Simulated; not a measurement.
# Ge⁺ in [Ar] 3d10 4s2 4p1: an all-electron calculation

Wanted: eigenvalues, radial structure and energy terms of the germanium ion Ge+.

Method: Dirac Kohn-Sham, exchange-only PBE, spin-unpolarised, spherical densities, finite nucleus; open shells are shared between the two j in proportion to 2j + 1. Code: a radial shooting solver on a logarithmic mesh, Libxc functionals.

## 1. The system

| Quantity | Value |
| --- | --- |
| element | germanium (Z = 32) |
| charge | +1 |
| electrons | 31 |
| configuration | [Ar] 3d10 4s2 4p1 |
| nuclear rms radius | 4.0742 fm |

Outer shells as boxes (Hund's rule):

Ge⁺
```
[Ar] core
3d [↑↓][↑↓][↑↓][↑↓][↑↓]
4s [↑↓]
4p [↑ ][  ][  ]
```

## 2. The run

The run's settings:

```text
Z 32
configuration [Ar] 3d10 4s2 4p1
relativity Dirac
functional pbe,
spin unpolarised
j_filling average
nucleus finite rms 4.0742 fm
c 137.035999084
```

Q: Predict the outcome of this run.

**Answer**, as computed:

```
                        quantity                   value
                    total energy     -2097.16668 hartree
exchange-correlation share of it                  3.71 %
                            −T/E                  1.0218
          highest occupied level       4p3/2, -10.410 eV
    most extended occupied level  4p3/2, <r> = 2.63 bohr
 radius at density 0.001 e/bohr³               3.98 bohr
    maxima of the radial density                       3
         ionisation energy, NIST        15.935 (exp.) eV
```

What this shows: 4 principal shells are occupied and 3 maxima appear in the radial density; where shells overlap, one shows as a shoulder or not at all. −T/E is 1.022: with relativity the kinetic term as defined here no longer equals −E. Minus the highest eigenvalue, 10.410 eV, is 65 % of the tabulated ionisation energy (15.935 eV); the potential of a semilocal functional falls off too fast, so its top eigenvalue is too shallow. Spin polarisation and multiplet splitting are left out. Sharing an open shell by 2j + 1 raises it above the true ground level by a part of the spin-orbit splitting, which enters the differences from NIST.

**Sources of the measured values.**

NIST reports: ionisation energy of Ge⁺ 15.9346 eV.

The run behind this took 0.11 s of wall time on one thread (processor not recorded).
